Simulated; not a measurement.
# Li: from a guess to a relaxed structure, part 3 of 4

The task: take a trial cell of Li to zero force and stress, then test the end with a random kick.

DFT PBE, scalar-relativistic, plane waves, PAW. Earlier steps stand in the parts before.

## 7. Random kick, then relaxation

Atoms are moved at random (σ = 0.15 Å a coordinate) and the cell is strained at random (σ = 1.5 % a component).

Input file input.yaml:

```yaml
crystal:
  lattice:
    - [-0.0869648219, 5.6120337427, 0.0015765334]
    - [-6.1311740416, 0.0971226364, 0.0156618161]
    - [-0.0298641715, 0.0018514336, 6.0646113741]
  atoms:
    - { symbol: Li, position: [-0.0019284066, 0.1941908353, 0.9195950206] }
    - { symbol: Li, position: [0.4740430908, 0.1687433666, 0.918352861] }
    - { symbol: Li, position: [0.0271239115, 0.4075317745, 0.2434569882] }
    - { symbol: Li, position: [0.4951498586, 0.429176703, 0.3097290103] }
    - { symbol: Li, position: [-0.0142862233, 1.0241392526, 0.5118076416] }
    - { symbol: Li, position: [0.5138919274, 0.9831161493, 0.5126662542] }
    - { symbol: Li, position: [-0.0202434489, 0.7761902896, 0.0760570181] }
    - { symbol: Li, position: [0.5209341866, 0.7805719398, 0.105143231] }
    - { symbol: Li, position: [0.0539970267, 0.6080204886, 0.7310639088] }
    - { symbol: Li, position: [0.4513180772, 0.6283192006, 0.6721280663] }
basis:
  ecutwfc: 420
kpoints:
  mp_grid: { grid: [4, 4, 4] }
hamiltonian:
  xc: pbe
scf:
  occupations: { method: gaussian, width: 0.2 }
  lower_state_search: "off"
output:
  forces: true
  stress: true
  eigenvalues: true
relax:
  adjacent_minimum: "off"
  f_tol: 0.025
  max_steps: 60
  cell: { stress_tol: 0.25 }
```

Run with:

```console
$ dft run input.yaml --threads 1 --pin off --max-ram 2560MiB --backend cpu --events-out ev --progress --plain --runs-dir out
```

The program printed:

```text
Warning: RAYON_NUM_THREADS=1 ignored (pool sized by the plan → 1); use --threads N
Engine: dft, aarch64-unknown-linux-gnu
Pseudopotentials: kind: paw
Pseudopotential: Li, paw, valence charge 3, recommended cutoff 420 eV (normal), Li.paw
Functional definition: PBE
  parameter kappa = 0.804
  parameter beta = 0.06672455060314922
  exchange = pbe_x(kappa = kappa, mu = beta*pi^2/3)
  correlation = pbe_c(beta = beta)
Crystal: 10 atoms, lattice volume = 208.619 Å³
Basis set: ecut = 420 eV, 4081 PW (Γ), exchange–correlation on 80×90×90 points (8 copies of the dense FFT grid, shifted against one another)
Bands: 25, of which v1, the nominal top of the filled ones, is band 15 counted from 1 (14 counted from 0)
Symmetry: 1 space group operations
Space group: P1 (ITA 1), of the structure as read, at distance tolerance 5.9e-5 Å
k-points: 36 of 64 (time reversal used)
Non-local potential: Li, projectors of the file, l = 0: 3, l = 1: 2, l = 2: 1
PAW form: soft (Blöchl's): semilocal exchange-correlation on the pseudo side does not see the compensation charge
PAW one-centre angular grid: Li, 110 points (default); XC on 64 Gauss nodes
Initial density: superposition of atomic densities (neutral atoms: chi_scale 0, normalization atom), corrected by the library's trained network
Initial wavefunctions: pseudopotential atomic-orbital guess
Functional: x = pbe(κ = 0.804, μ = 0.2195149727645171), c = pbe(β = 0.06672455060314922)
SCF iter   1: F=—  HF=-2044.917828 eV  |F-HF|=—  |Δ(HF+E_count)|=         —  Δρ=8.39e-4  dr2=2.75e-3  ethr=1.77e-3  ⟨swp⟩=7.8  Hψ=4865  notcnv=0
preconditioner: auto → Kerker (q_TF=auto, 1.975 Å⁻¹)  [metal: Δε(μ)=0.070 eV  Ē_g=3.839 eV  σ=0.200 eV  W_gap=0.19  n_scr=26 (ndim 8)  ℏωp=8.1 eV  f_vac=0.000  D(μ)=3.39/eV (n_scr^D=18)]
SCF iter   2: F=—  HF=-2044.916804 eV  |F-HF|=—  |Δ(HF+E_count)|=   1.02e-3  Δρ=5.42e-4  dr2=1.34e-3  ethr=9.17e-6  ⟨swp⟩=1.0  Hψ=1188  notcnv=0
SCF iter   3: F=—  HF=-2044.916702 eV  |F-HF|=—  |Δ(HF+E_count)|=   1.02e-4  Δρ=8.56e-5  dr2=3.60e-5  ethr=4.47e-6  ⟨swp⟩=2.0  Hψ=930  notcnv=0
SCF iter   4: F=—  HF=-2044.916680 eV  |F-HF|=—  |Δ(HF+E_count)|=   2.17e-5  Δρ=3.76e-5  dr2=7.36e-6  ethr=1.20e-7  ⟨swp⟩=1.0  Hψ=814  notcnv=0
SCF iter   5: F=—  HF=-2044.916679 eV  |F-HF|=—  |Δ(HF+E_count)|=   1.13e-6  Δρ=6.33e-6  dr2=2.92e-7  ethr=2.45e-8  ⟨swp⟩=1.5  Hψ=884  notcnv=0
SCF iter   6: F=-2044.916679 eV  HF=-2044.916679 eV  |F-HF|=3.18e-9  |Δ(HF+E_count)|=   3.90e-8  Δρ=1.42e-6  dr2=1.07e-8  ethr=3.33e-10  ⟨swp⟩=7.1  Hψ=3210  notcnv=0
SCF 1 converged in 6 iterations: F = -2044.916679 eV  dr2 = 1.07e-8
relax step   1: F+E_penalty+E_count = -2044.91667872 eV  Δ(F+E_penalty+E_count) = +0.000e0 eV  max|allowed force component| = 8.289e-1 eV/Å  Δτ_max = 0.0000 Å  P = +0.424 GPa  Ω = 208.619 Å³  (6 SCF iters, dr2 threshold 1.00e-7 eV, accepted)
Crystal: 10 atoms, lattice volume = 204.788 Å³
Basis set: ecut = 420 eV, 4013 PW (Γ), exchange–correlation on 80×90×90 points (8 copies of the dense FFT grid, shifted against one another)
Initial density: handed on by an earlier stage of this run
Initial wavefunctions: those handed on with the density
iter 1 solved again at ethr=4.88e-4 eV; its pass at ethr=3.10e-3 eV (dr2=1.46e-1 eV) is discarded
SCF iter   1: F=—  HF=-2045.634314 eV  |F-HF|=—  |Δ(HF+E_count)|=         —  Δρ=3.62e-3  dr2=1.47e-1  ethr=4.88e-4  ⟨swp⟩=1.0  Hψ=5674  notcnv=0
preconditioner: auto → Kerker (q_TF=auto, 1.981 Å⁻¹)  [metal: Δε(μ)=0.075 eV  Ē_g=3.904 eV  σ=0.200 eV  W_gap=0.21  n_scr=26 (ndim 8)  ℏωp=8.2 eV  f_vac=0.000  D(μ)=3.09/eV (n_scr^D=18)]
SCF iter   2: F=—  HF=-2045.612606 eV  |F-HF|=—  |Δ(HF+E_count)|=   2.17e-2  Δρ=2.40e-3  dr2=6.31e-2  ethr=4.88e-4  ⟨swp⟩=1.0  Hψ=900  notcnv=0
SCF iter   3: F=—  HF=-2045.596731 eV  |F-HF|=—  |Δ(HF+E_count)|=   1.59e-2  Δρ=2.30e-4  dr2=3.62e-4  ethr=2.10e-4  ⟨swp⟩=1.9  Hψ=984  notcnv=0
SCF iter   4: F=—  HF=-2045.596553 eV  |F-HF|=—  |Δ(HF+E_count)|=   1.79e-4  Δρ=5.59e-5  dr2=2.66e-5  ethr=1.21e-6  ⟨swp⟩=1.8  Hψ=1008  notcnv=0
SCF iter   5: F=-2045.596545 eV  HF=-2045.596546 eV  |F-HF|=5.17e-7  |Δ(HF+E_count)|=   7.06e-6  Δρ=1.19e-5  dr2=8.92e-7  ethr=3.33e-9  ⟨swp⟩=6.1  Hψ=4540  notcnv=0
SCF 2 converged in 5 iterations: F = -2045.596545 eV  dr2 = 8.92e-7
relax step   2: F+E_penalty+E_count = -2045.59654513 eV  Δ(F+E_penalty+E_count) = -6.799e-1 eV  max|allowed force component| = 4.524e-1 eV/Å  Δτ_max = 0.1967 Å  P = +0.068 GPa  Ω = 204.788 Å³  energy of the carried Pulay correction = +2.463e-5 eV  (5 SCF iters, dr2 threshold 1.00e-6 eV, accepted)
Crystal: 10 atoms, lattice volume = 200.304 Å³
Basis set: ecut = 420 eV, 3917 PW (Γ), exchange–correlation on 80×90×90 points (8 copies of the dense FFT grid, shifted against one another)
iter 1 solved again at ethr=3.09e-4 eV; its pass at ethr=3.10e-3 eV (dr2=9.26e-2 eV) is discarded
SCF iter   1: F=—  HF=-2045.802582 eV  |F-HF|=—  |Δ(HF+E_count)|=         —  Δρ=2.88e-3  dr2=9.50e-2  ethr=3.09e-4  ⟨swp⟩=1.0  Hψ=5937  notcnv=0
preconditioner: auto → Kerker (q_TF=auto, 1.988 Å⁻¹)  [metal: Δε(μ)=0.031 eV  Ē_g=3.963 eV  σ=0.200 eV  W_gap=0.09  n_scr=26 (ndim 8)  ℏωp=8.3 eV  f_vac=0.000  D(μ)=2.90/eV (n_scr^D=18)]
SCF iter   2: F=—  HF=-2045.788187 eV  |F-HF|=—  |Δ(HF+E_count)|=   1.44e-2  Δρ=1.93e-3  dr2=4.21e-2  ethr=3.09e-4  ⟨swp⟩=1.0  Hψ=900  notcnv=0
SCF iter   3: F=—  HF=-2045.777191 eV  |F-HF|=—  |Δ(HF+E_count)|=   1.10e-2  Δρ=1.67e-4  dr2=1.70e-4  ethr=1.40e-4  ⟨swp⟩=1.9  Hψ=987  notcnv=0
SCF iter   4: F=—  HF=-2045.777129 eV  |F-HF|=—  |Δ(HF+E_count)|=   6.18e-5  Δρ=4.69e-5  dr2=1.63e-5  ethr=5.68e-7  ⟨swp⟩=1.8  Hψ=978  notcnv=0
SCF iter   5: F=-2045.777125 eV  HF=-2045.777125 eV  |F-HF|=3.01e-7  |Δ(HF+E_count)|=   4.31e-6  Δρ=7.76e-6  dr2=4.21e-7  ethr=3.33e-9  ⟨swp⟩=6.2  Hψ=4737  notcnv=0
SCF 3 converged in 5 iterations: F = -2045.777125 eV  dr2 = 4.21e-7
relax step   3: F+E_penalty+E_count = -2045.77712454 eV  Δ(F+E_penalty+E_count) = -1.806e-1 eV  max|allowed force component| = 9.109e-2 eV/Å  Δτ_max = 0.1910 Å  P = +0.199 GPa  Ω = 200.304 Å³  energy of the carried Pulay correction = +5.405e-5 eV  (5 SCF iters, dr2 threshold 1.00e-6 eV, accepted)
[... from here on, the SCF cycles and remarks between the steps are left out ...]
relax step   4: F+E_penalty+E_count = -2045.86796031 eV  Δ(F+E_penalty+E_count) = -9.084e-2 eV  max|allowed force component| = 1.247e-1 eV/Å  Δτ_max = 0.1943 Å  P = +0.194 GPa  Ω = 200.212 Å³  energy of the carried Pulay correction = +5.466e-5 eV  (5 SCF iters, dr2 threshold 8.15e-7 eV, accepted)
relax step   5: F+E_penalty+E_count = -2045.99164823 eV  Δ(F+E_penalty+E_count) = -1.237e-1 eV  max|allowed force component| = 1.398e-1 eV/Å  Δτ_max = 0.2000 Å  P = +0.293 GPa  Ω = 198.905 Å³  energy of the carried Pulay correction = +6.337e-5 eV  (5 SCF iters, dr2 threshold 1.00e-6 eV, accepted)
relax step   6: F+E_penalty+E_count = -2046.17184124 eV  Δ(F+E_penalty+E_count) = -1.802e-1 eV  max|allowed force component| = 1.747e-1 eV/Å  Δτ_max = 0.2000 Å  P = +0.302 GPa  Ω = 198.920 Å³  energy of the carried Pulay correction = +6.326e-5 eV  (5 SCF iters, dr2 threshold 1.00e-6 eV, accepted)
relax step   7: F+E_penalty+E_count = -2046.35599648 eV  Δ(F+E_penalty+E_count) = -1.842e-1 eV  max|allowed force component| = 1.193e-1 eV/Å  Δτ_max = 0.2000 Å  P = +0.256 GPa  Ω = 199.600 Å³  energy of the carried Pulay correction = +5.873e-5 eV  (5 SCF iters, dr2 threshold 1.00e-6 eV, accepted)
relax step   8: F+E_penalty+E_count = -2046.48040619 eV  Δ(F+E_penalty+E_count) = -1.244e-1 eV  max|allowed force component| = 6.235e-2 eV/Å  Δτ_max = 0.1770 Å  P = +0.252 GPa  Ω = 200.264 Å³  energy of the carried Pulay correction = +5.432e-5 eV  (5 SCF iters, dr2 threshold 1.00e-6 eV, accepted)
relax step   9: F+E_penalty+E_count = -2046.56063303 eV  Δ(F+E_penalty+E_count) = -8.023e-2 eV  max|allowed force component| = 6.182e-2 eV/Å  Δτ_max = 0.0840 Å  P = +0.120 GPa  Ω = 202.216 Å³  energy of the carried Pulay correction = +4.143e-5 eV  (5 SCF iters, dr2 threshold 1.00e-6 eV, accepted)
relax step  10: F+E_penalty+E_count = -2046.65205914 eV  Δ(F+E_penalty+E_count) = -9.143e-2 eV  max|allowed force component| = 1.064e-1 eV/Å  Δτ_max = 0.1308 Å  P = +0.067 GPa  Ω = 202.720 Å³  energy of the carried Pulay correction = +3.812e-5 eV  (5 SCF iters, dr2 threshold 6.41e-7 eV, accepted)
relax step  11: F+E_penalty+E_count = -2046.73688069 eV  Δ(F+E_penalty+E_count) = -8.482e-2 eV  max|allowed force component| = 1.229e-1 eV/Å  Δτ_max = 0.1595 Å  P = +0.082 GPa  Ω = 201.315 Å³  energy of the carried Pulay correction = +4.736e-5 eV  (5 SCF iters, dr2 threshold 7.08e-7 eV, accepted)
relax step  12: F+E_penalty+E_count = -2046.76297981 eV  Δ(F+E_penalty+E_count) = -2.610e-2 eV  max|allowed force component| = 1.576e-1 eV/Å  Δτ_max = 0.1940 Å  P = -0.131 GPa  Ω = 203.436 Å³  energy of the carried Pulay correction = +3.344e-5 eV  (6 SCF iters, dr2 threshold 9.44e-7 eV, accepted)
relax step  13: F+E_penalty+E_count = -2046.83057947 eV  Δ(F+E_penalty+E_count) = -6.760e-2 eV  max|allowed force component| = 6.831e-2 eV/Å  Δτ_max = 0.2000 Å  P = -0.007 GPa  Ω = 201.217 Å³  energy of the carried Pulay correction = +4.801e-5 eV  (5 SCF iters, dr2 threshold 1.00e-6 eV, accepted)
relax step  14: F+E_penalty+E_count = -2046.85374286 eV  Δ(F+E_penalty+E_count) = -2.316e-2 eV  max|allowed force component| = 6.955e-2 eV/Å  Δτ_max = 0.1900 Å  P = +0.067 GPa  Ω = 200.248 Å³  energy of the carried Pulay correction = +5.442e-5 eV  (5 SCF iters, dr2 threshold 2.92e-7 eV, accepted)
relax step  15: F+E_penalty+E_count = -2046.86812775 eV  Δ(F+E_penalty+E_count) = -1.438e-2 eV  max|allowed force component| = 7.681e-3 eV/Å  Δτ_max = 0.1183 Å  P = +0.016 GPa  Ω = 200.979 Å³  energy of the carried Pulay correction = +4.958e-5 eV  (5 SCF iters, dr2 threshold 3.02e-7 eV, accepted)
relax step  16: F+E_penalty+E_count = -2046.86839062 eV  Δ(F+E_penalty+E_count) = -2.629e-4 eV  max|allowed force component| = 1.624e-2 eV/Å  Δτ_max = 0.0476 Å  P = +0.036 GPa  Ω = 200.747 Å³  energy of the carried Pulay correction = +5.112e-5 eV  (6 SCF iters, accepted)
Basis set: ecut = 420 eV, 3911 PW (Γ), exchange–correlation on 80×108×64 points (8 copies of the dense FFT grid, shifted against one another)
Initial wavefunctions: pseudopotential atomic-orbital guess (no wavefunctions were taken with the density)
iter 1 solved again at ethr=1.15e-7 eV; its pass at ethr=3.10e-3 eV (dr2=3.44e-5 eV) is discarded
SCF iter   1: F=—  HF=-2046.874712 eV  |F-HF|=—  |Δ(HF+E_count)|=         —  Δρ=6.93e-4  dr2=3.41e-5  ethr=1.15e-7  ⟨swp⟩=2.3  Hψ=6097  notcnv=0
preconditioner: auto → Kerker (q_TF=auto, 1.987 Å⁻¹)  [metal: Δε(μ)=0.035 eV  Ē_g=3.985 eV  σ=0.200 eV  W_gap=0.10  n_scr=26 (ndim 8)  ℏωp=8.3 eV  f_vac=0.000  D(μ)=4.94/eV (n_scr^D=30)]
SCF iter   2: F=—  HF=-2046.879048 eV  |F-HF|=—  |Δ(HF+E_count)|=   4.34e-3  Δρ=3.51e-4  dr2=8.89e-6  ethr=1.14e-7  ⟨swp⟩=2.8  Hψ=1466  notcnv=0
SCF iter   3: F=—  HF=-2046.880339 eV  |F-HF|=—  |Δ(HF+E_count)|=   1.29e-3  Δρ=2.44e-5  dr2=2.15e-7  ethr=2.96e-8  ⟨swp⟩=2.0  Hψ=1485  notcnv=0
SCF iter   4: F=—  HF=-2046.880354 eV  |F-HF|=—  |Δ(HF+E_count)|=   1.51e-5  Δρ=2.99e-6  dr2=2.21e-8  ethr=7.17e-10  ⟨swp⟩=3.0  Hψ=1561  notcnv=0
SCF iter   5: F=-2046.880354 eV  HF=-2046.880354 eV  |F-HF|=2.49e-10  |Δ(HF+E_count)|=   8.94e-9  Δρ=5.64e-7  dr2=8.30e-10  ethr=8.33e-12  ⟨swp⟩=7.9  Hψ=2842  notcnv=0
SCF 17 converged in 5 iterations: F = -2046.880354 eV  dr2 = 8.30e-10
relax step  17: F+E_penalty+E_count = -2046.88035394 eV  Δ(F+E_penalty+E_count) = -1.196e-2 eV  max|allowed force component| = 1.626e-2 eV/Å  Δτ_max = 0.0000 Å  P = +0.121 GPa  Ω = 200.747 Å³  stress off target by 2.30e-1 GPa  SCF on the basis re-selected at this cell (its energy is not comparable with the rows above)  (5 SCF iters)
basis re-selected at this cell: Δ(F+E_penalty+E_count) = -1.196e-2 eV, ΔP = +0.085 GPa vs the last step (what re-selecting the basis moved, of the pressure what is left beyond the Pulay correction that the steps carried, after the strain that the cell walked since its last selection, with what the two solves' SCF thresholds leave and, on support functions, any second-order correction that the steps lacked; it is no measure of the basis error at this ecutwfc). The dense FFT grid was sized anew with the basis: this SCF ran on 40×54×32 points, the steps before it on 40×45×45, so part of this shift can come from that change (see relax.cell in the input reference). This SCF's stress stands 2.30e-1 GPa from its target on what of the cell is left free (relax.cell.stress_tol is 2.50e-1 GPa) and its largest allowed force component is 1.63e-2 eV/Å (relax.f_tol is 2.50e-2 eV/Å): within both
SCF converged after 5 iterations
Free energy (F): -2046.880354 eV
Harris-Foulkes:  -2046.880354 eV  (|F-HF|=2.49e-10)
Internal energy: -2046.781574 eV  (E = F + TS)
E sigma→0 (E₀):  -2046.830964 eV
Entropy (-TS):   -0.098780 eV (-9.878 meV/atom)
Fermi energy:    1.035767 eV
--- Per-component energies (eV) ---
  E_band       = -911.916294
  E_kinetic    = 212.437896
  E_local      = -1318.839696  (includes V_loc(G=0)·N_el)
  E_nonlocal   = -332.408089
  E_hartree    = 391.532376
  E_xc         = -100.835121
  E_vxc        = -129.806640  (∫ρ·V_xc dr)
  E_paw        = -210.127499  (= ΣΔE_a)
  E_vpaw       = -126.364976  (= ΣTr[D̂ρ^β])
  E_aug_tail   = 0.000119  (compensation charges beyond the density's cutoff)
  E_ewald      = -688.541560
  E_smearing   = -0.098780  (= −TS)
  E_closure    = 0.000000  (closes the sum)
  Σ components = -2046.880354   (vs F -2046.880354, Δ=0.00e0)
--- Forces (eV/Å), atoms counted from 1 ---
  atom   1  Li    -0.00124416    -0.00841084     0.00501593
  atom   2  Li    -0.00223419    -0.00259446     0.00045685
  atom   3  Li    -0.00410315     0.00307171    -0.00701179
  atom   4  Li     0.00522345     0.00265151    -0.00008283
  atom   5  Li    -0.00872127     0.00904818    -0.00173385
  atom   6  Li    -0.01397100     0.00128978    -0.00149847
  atom   7  Li     0.00292520    -0.00778592    -0.00344576
  atom   8  Li    -0.00947459    -0.00358381     0.00367285
  atom   9  Li     0.01534282     0.00774293     0.00032717
  atom  10  Li     0.01625686    -0.00142912     0.00429988
  max |Σ_I F_I| component: 3.59e-8 eV/Å
--- Stress (GPa, compression-positive) ---
        0.193020      -0.002660      -0.074638
       -0.002660       0.091704      -0.002839
       -0.074638      -0.002839       0.078131
  P = ⅓ Tr σ = 0.1210 GPa (1.210 kbar)
--- Band table (eV; the first three rows and the last of 36) ---
  k-point 0: bands = ["-45.4493", "-45.4347", "-45.4336", "-45.4322", "-45.4301", "-45.4262", "-45.4226", "-45.4223", "-45.4202", "-45.4151", "-2.5319", "-0.3586", "-0.3572", "0.6466", "0.6666", "1.8005", "2.2384", "2.2534", "3.0613", "3.0796", "4.4836", "4.4932", "4.9400", "6.2693", "6.2792"]
  k-point 1: bands = ["-45.4464", "-45.4357", "-45.4329", "-45.4317", "-45.4300", "-45.4266", "-45.4245", "-45.4218", "-45.4208", "-45.4159", "-2.1895", "-0.5500", "0.4154", "0.5329", "0.8855", "0.9040", "1.1414", "2.1497", "2.4804", "3.7118", "4.7966", "5.0644", "5.1215", "5.2401", "5.3972"]
  k-point 2: bands = ["-45.4409", "-45.4390", "-45.4319", "-45.4314", "-45.4300", "-45.4272", "-45.4264", "-45.4229", "-45.4185", "-45.4181", "-1.1594", "-1.1582", "-0.0538", "-0.0511", "1.1170", "1.1788", "1.6265", "1.6356", "3.0855", "3.1119", "4.0973", "4.1780", "4.4830", "4.4887", "5.2878"]
  k-point 35: bands = ["-45.4364", "-45.4364", "-45.4347", "-45.4341", "-45.4276", "-45.4268", "-45.4234", "-45.4233", "-45.4219", "-45.4216", "-0.3642", "-0.3636", "-0.3036", "-0.3033", "0.6800", "0.6822", "0.7671", "0.7727", "2.2826", "2.2834", "4.4472", "4.4473", "6.1343", "6.1426", "7.0496"]
--- Relaxed structure (16 steps of the walk, 16 accepted, 1 SCFs on fresh bases) ---
  F+E_penalty+E_count = -2046.88035394 eV   max|allowed force component| = 1.626e-2 eV/Å   (the final SCF, on the basis selected at the relaxed cell)
  cell:  # Å, volume = 200.7468 Å³
    - [0.04486234044504928, 5.916181012143644, 0.04593818800629891]
    - [-7.4661855843049505, -0.06244013768747746, 0.8730646486494215]
    - [-0.8874831702934759, 0.03629726859162941, 4.64917852122783]
  atoms:
    - { symbol: Li, position: [-0.09904014189528992, 0.19999145427414156, 0.8990627201062048] }
    - { symbol: Li, position: [0.40067874938869485, 0.19955260472756098, 0.9004789438718636] }
    - { symbol: Li, position: [0.09924050981466083, 0.3997275277849773, 0.3005074609656757] }
    - { symbol: Li, position: [0.5993181001777252, 0.4001673026823633, 0.30049840545146395] }
    - { symbol: Li, position: [0.1981009213637854, 0.9994412522523423, 0.5005957015569673] }
    - { symbol: Li, position: [0.6985253147460172, 0.9990849388897972, 0.4995576220929091] }
    - { symbol: Li, position: [0.002283958515473794, 0.800126341055296, 0.10088069993271304] }
    - { symbol: Li, position: [0.5019177446244101, 0.7992052555221755, 0.09926729845295817] }
    - { symbol: Li, position: [-0.20073976320115, 0.6013395331947542, 0.7002301488676163] }
    - { symbol: Li, position: [0.29971460646567305, 0.601363789516591, 0.6989209988016296] }
```

It took 3.9 min on 1 thread of Arm Neoverse V2, shared host; peak memory 0.43 GiB.

The steps of the relaxation:

| step | energy from step 1 (eV/cell) | largest force component (eV/Å) | pressure (GPa) | volume (Å³) |
| --- | --- | --- | --- | --- |
| 1 | 0.0000 | 0.8289 | 0.42 | 208.62 |
| 2 | -0.6799 | 0.4524 | 0.07 | 204.79 |
| 3 | -0.8604 | 0.0911 | 0.20 | 200.30 |
| 4 | -0.9513 | 0.1247 | 0.19 | 200.21 |
| 5 | -1.0750 | 0.1398 | 0.29 | 198.90 |
| 6 | -1.2552 | 0.1747 | 0.30 | 198.92 |
| 7 | -1.4393 | 0.1193 | 0.26 | 199.60 |
| 8 | -1.5637 | 0.0624 | 0.25 | 200.26 |
| 9 | -1.6440 | 0.0618 | 0.12 | 202.22 |
| 10 | -1.7354 | 0.1064 | 0.07 | 202.72 |
| 11 | -1.8202 | 0.1229 | 0.08 | 201.31 |
| 12 | -1.8463 | 0.1576 | -0.13 | 203.44 |
| 13 | -1.9139 | 0.0683 | -0.01 | 201.22 |
| 14 | -1.9371 | 0.0696 | 0.07 | 200.25 |
| 15 | -1.9514 | 0.0077 | 0.02 | 200.98 |
| 16 | -1.9517 | 0.0162 | 0.04 | 200.75 |
| 17 | -1.9637 | 0.0163 | 0.12 | 200.75 |

Step 1 is the start. Step 17 repeats the geometry before it on a plane-wave basis chosen anew for that cell, so its energy need not be comparable with the rows above.

|  | before | after | change |
| --- | --- | --- | --- |
| a (Å) | 5.613 | 5.917 | +5.4 % |
| b (Å) | 6.132 | 7.517 | +22.6 % |
| c (Å) | 6.065 | 4.733 | -22.0 % |
| α (°) | 89.57 | 72.53 | -19.0 % |
| β (°) | 89.96 | 89.21 | -0.8 % |
| γ (°) | 88.20 | 90.86 | +3.0 % |
| volume (Å³/atom) | 20.86 | 20.07 | -3.8 % |
| shortest distance (Å) | 2.265 | 2.926 | +29.2 % |
| space group (0.01 Å) | P1 | P1 | same |

Change from the reference: -111.5 meV/atom, -1.7 % in volume. At a tolerance of 0.1 Å, which suits this loose relaxation, its space group is I4/mmm. The end is relaxed again on a finer mesh, to see whether the gain is real. In a metal a coarse mesh leaves noise of tens of meV/atom between unlike cells.

## 8. The kicked end on a coarse mesh

The end of the kicked run is made exact in the group found at a tolerance of 0.05 Å and reduced to its primitive cell.

Input file input.yaml:

```yaml
crystal:
  lattice:
    - [2.3044792377, -1.8408308536, 0.0]
    - [2.3044792377, 1.8408308536, 0.0]
    - [-2.2566691496, 0.0, 2.3661499093]
  atoms:
    - { symbol: Li, position: [0.5, 0.5, 0.0] }
basis:
  ecutwfc: 420
kpoints:
  mp_grid: { grid: [8, 8, 8] }
hamiltonian:
  xc: pbe
scf:
  occupations: { method: gaussian, width: 0.1 }
  lower_state_search: "off"
output:
  forces: true
  stress: true
  eigenvalues: true
```

Run with:

```console
$ dft run input.yaml --threads 1 --pin off --max-ram 2560MiB --backend cpu --events-out ev --progress --plain --runs-dir out
```

The program printed (excerpt; [...] marks lines left out):

```text
Warning: RAYON_NUM_THREADS=1 ignored (pool sized by the plan → 1); use --threads N
[...]
[... 3 set-up lines as earlier in the session ...]
[...]
Crystal: 1 atoms, lattice volume = 20.075 Å³
Basis set: ecut = 420 eV, 387 PW (Γ), exchange–correlation on 40×40×48 points (8 copies of the dense FFT grid, shifted against one another)
[...]
Entropy (-TS):   -0.003248 eV (-3.248 meV/atom)
Fermi energy:    1.017791 eV
[...]
--- Forces (eV/Å), atoms counted from 1 ---
  atom   1  Li     0.00000000     0.00000000     0.00000000
[...]
--- Stress (GPa, compression-positive) ---
        0.238099      -0.000000      -0.048328
       -0.000000       0.738134       0.000000
       -0.048328       0.000000      -0.474993
  P = ⅓ Tr σ = 0.1671 GPa (1.671 kbar)
--- Band table (eV; the first three rows and the last of 150) ---
  k-point 0: bands = ["-45.4464", "-2.5320", "15.4710", "15.6142", "15.9295", "19.5688"]
[...]
```

Run time: 0.97 s. Hardware: 1 thread of Arm Neoverse V2, shared host; peak memory 0.26 GiB.

The probe gives pressure 0.2 GPa, largest force 0.00 eV/Å, gap on this mesh none (metal). The relaxation goes to the converged mesh at once.

(Continued in part 4 of 4.)
